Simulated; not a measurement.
## Molecular dynamics of NaTiSi₂O₆

Input:

```yaml
accuracy: low
crystal:
  lattice:
    - [-6.684902, -6.389379, 0.0]
    - [3.912698, -6.389379, 0.0]
    - [1.406427, 0.323604, 6.442333]
  atoms:
    - { symbol: Na, position: [0.71060127, 0.46871755, 0.70762562] }
    - { symbol: Na, position: [0.27739609, 0.49553447, 0.25141189] }
    - { symbol: Ti, position: [0.084783, 0.34672253, 0.91292706] }
    - { symbol: Ti, position: [0.91082263, 0.68464376, 0.10205083] }
    - { symbol: Si, position: [0.96260485, 0.70944959, 0.5996144] }
    - { symbol: Si, position: [0.03791166, 0.28370014, 0.39182725] }
    - { symbol: Si, position: [0.30999002, 0.56490098, 0.77228545] }
    - { symbol: Si, position: [0.68284119, 0.42274751, 0.19367646] }
    - { symbol: O, position: [0.88558657, 0.71014346, 0.37370939] }
    - { symbol: O, position: [0.0985156, 0.31039303, 0.61392825] }
    - { symbol: O, position: [0.93979183, 0.58882087, 0.78500802] }
    - { symbol: O, position: [0.06987353, 0.41176069, 0.18933108] }
    - { symbol: O, position: [0.14506113, 0.69500508, 0.65787137] }
    - { symbol: O, position: [0.849638, 0.29917135, 0.33369604] }
    - { symbol: O, position: [0.44259179, 0.43934301, 0.65771529] }
    - { symbol: O, position: [0.59667304, 0.55720411, 0.35201309] }
    - { symbol: O, position: [0.26812481, 0.39859448, 0.9290074] }
    - { symbol: O, position: [0.71759332, 0.57694669, 0.04666743] }
    - { symbol: O, position: [0.93310526, 0.2121327, 0.8373434] }
    - { symbol: O, position: [0.08008655, 0.8020289, 0.16739306] }
    - { symbol: Na, position: [0.16572862, 0.99796843, 0.75037749] }
    - { symbol: Na, position: [0.7835168, 0.02854762, 0.32580056] }
    - { symbol: Ti, position: [0.585527, 0.83746451, 0.93520585] }
    - { symbol: Ti, position: [0.42464161, 0.1305986, 0.05885746] }
    - { symbol: Si, position: [0.4814319, 0.23582975, 0.57043176] }
    - { symbol: Si, position: [0.53818351, 0.76177308, 0.41218452] }
    - { symbol: Si, position: [0.80871125, 0.07296543, 0.7914483] }
    - { symbol: Si, position: [0.19020876, 0.93864333, 0.23809574] }
    - { symbol: O, position: [0.39693246, 0.21259109, 0.36125175] }
    - { symbol: O, position: [0.61029217, 0.77890387, 0.6329448] }
    - { symbol: O, position: [0.45707181, 0.11169323, 0.77845381] }
    - { symbol: O, position: [0.56008661, 0.92107662, 0.24715309] }
    - { symbol: O, position: [0.67508345, 0.19726695, 0.60677154] }
    - { symbol: O, position: [0.338051, 0.78232651, 0.36004901] }
    - { symbol: O, position: [0.90360637, 0.92965309, 0.65725932] }
    - { symbol: O, position: [0.11343555, 0.06868423, 0.38318654] }
    - { symbol: O, position: [0.7864398, 0.94671191, 0.97560199] }
    - { symbol: O, position: [0.23193497, 0.06525266, 0.06166579] }
    - { symbol: O, position: [0.37680033, 0.72030368, 0.8599764] }
    - { symbol: O, position: [0.57566731, 0.29650176, 0.10777719] }
basis:
  ecutwfc: 420.0
kpoints:
  mp_grid: { grid: [1, 2, 2] }
hamiltonian:
  xc: lda
scf:
  occupations: { method: fermi_dirac, width: 0.05 }
  lower_state_search: "off"
md:
  timestep: 1.5
  n_steps: 190
  ensemble: nvt_langevin
  temperature: 1920.0
  initial_velocities: maxwell_boltzmann
  seed: 385968
  friction: 0.05
```

Command:

```bash
$ dft run input.yaml --threads 2 --pin off --max-ram 5120MiB --backend cpu --events-out ev --progress --plain --runs-dir out
```

It goes on from the last frame of an earlier run, with new velocities.

Output, in part (step lines):

```
md step     0: t =     0.00 fs  T =  1872.0 K  F+E_penalty+E_count = -33908.10417484 eV  E_kin = 9.678989 eV  (15 SCF iters)
md step     1: t =     1.50 fs  T =  1791.3 K  F+E_penalty+E_count = -33908.05503968 eV  E_kin = 9.261912 eV  (12 SCF iters)
md step     2: t =     3.00 fs  T =  1900.8 K  F+E_penalty+E_count = -33907.74911203 eV  E_kin = 9.827803 eV  (12 SCF iters)
md step     3: t =     4.50 fs  T =  1823.4 K  F+E_penalty+E_count = -33907.31020648 eV  E_kin = 9.427828 eV  (12 SCF iters)
md step     4: t =     6.00 fs  T =  1757.7 K  F+E_penalty+E_count = -33906.87854896 eV  E_kin = 9.087874 eV  (13 SCF iters)
md step     5: t =     7.50 fs  T =  1788.5 K  F+E_penalty+E_count = -33906.46223469 eV  E_kin = 9.247320 eV  (10 SCF iters)
md step     6: t =     9.00 fs  T =  1784.4 K  F+E_penalty+E_count = -33906.12913775 eV  E_kin = 9.225859 eV  (10 SCF iters)
md step     7: t =    10.50 fs  T =  1621.3 K  F+E_penalty+E_count = -33905.84460086 eV  E_kin = 8.383018 eV  (11 SCF iters)
[... lines left out ...]
```

The steps, from the saved trajectory:

| time (fs) | T (K) | potential energy less start (eV) |
| --- | --- | --- |
| 0.0 | 1872 | 0.000 |
| 9.0 | 1784 | 1.975 |
| 18.0 | 2002 | 3.874 |
| 27.0 | 2042 | 3.470 |
| 36.0 | 1788 | 3.395 |
| 45.0 | 1627 | 3.279 |
| 54.0 | 1791 | 1.034 |
| 63.0 | 1945 | 3.474 |
| 72.0 | 1652 | 3.090 |
| 81.0 | 1776 | 3.727 |
| 90.0 | 2227 | 3.805 |
| 99.0 | 1899 | 5.001 |
| 108.0 | 2385 | 5.060 |
| 117.0 | 1740 | 3.820 |
| 126.0 | 1976 | 4.689 |
| 135.0 | 1430 | 7.116 |
| 144.0 | 1592 | 5.950 |
| 153.0 | 1916 | 4.081 |
| 162.0 | 1770 | 4.284 |
| 171.0 | 1912 | 4.301 |
| 180.0 | 2062 | 6.526 |
| 189.0 | 1864 | 6.052 |
| 198.0 | 2486 | 3.276 |
| 207.0 | 2089 | 5.485 |
| 216.0 | 1751 | 5.764 |
| 225.0 | 2094 | 3.805 |
| 234.0 | 2463 | 3.379 |
| 243.0 | 2105 | 6.890 |
| 252.0 | 2196 | 5.720 |
| 261.0 | 2687 | 4.930 |
| 270.0 | 1953 | 5.457 |
| 279.0 | 1798 | 5.851 |

The run went to its last step. A run of 0.28 ps of so small a system gives no equilibrium averages. Limits of this set-up: coarse k mesh, low accuracy level.

Mean squared displacements from the first frame to the last, about the centre of mass: Na 0.34 Å², Ti 0.15 Å², Si 0.10 Å², O 0.19 Å².

Last frame:

```xyz
40
Lattice="-6.6849 -6.3894 0.0000 3.9127 -6.3894 0.0000 1.4064 0.3236 6.4423" Properties=species:S:1:pos:R:3
Na -2.118 -7.787 4.468
Na 0.633 -5.513 2.119
Ti 2.328 -2.209 6.089
Ti -3.057 -10.299 0.669
Si -2.904 -10.251 3.982
Si 1.804 -1.734 2.669
Si 1.171 -5.379 5.012
Si -2.229 -7.163 1.309
O -2.419 -10.008 2.447
O 2.229 -2.591 3.919
O -2.651 -9.721 5.389
O 1.977 -2.439 1.232
O 2.559 -5.119 4.072
O -3.378 -7.077 2.489
O -0.150 -5.334 4.061
O -0.939 -7.042 2.409
O 1.442 -4.725 6.407
O -2.241 -8.341 0.166
O -4.471 -6.887 5.380
O 3.041 -5.657 1.439
Na 3.489 -7.093 5.000
Na -4.840 -5.173 1.912
Ti 1.112 -8.730 5.631
Ti -2.213 -3.923 0.187
Si -1.506 -4.492 3.696
Si 0.229 -8.377 2.376
Si -4.234 -5.295 4.986
Si 2.959 -7.292 1.594
O -1.414 -3.809 2.195
O 0.104 -8.863 4.051
O -1.266 -3.184 4.704
O 0.102 -9.508 1.226
O -2.682 -5.548 4.587
O 1.498 -7.348 2.335
O -1.577 -11.342 4.164
O 0.329 -1.144 2.686
O -0.198 -10.651 6.335
O -1.157 -1.933 0.417
O 1.605 -6.980 5.733
O -2.520 -5.866 0.257
```

Run time: 33 min on 2 threads of Arm Neoverse V2, with other jobs on the host, peak memory 1.3 GiB.
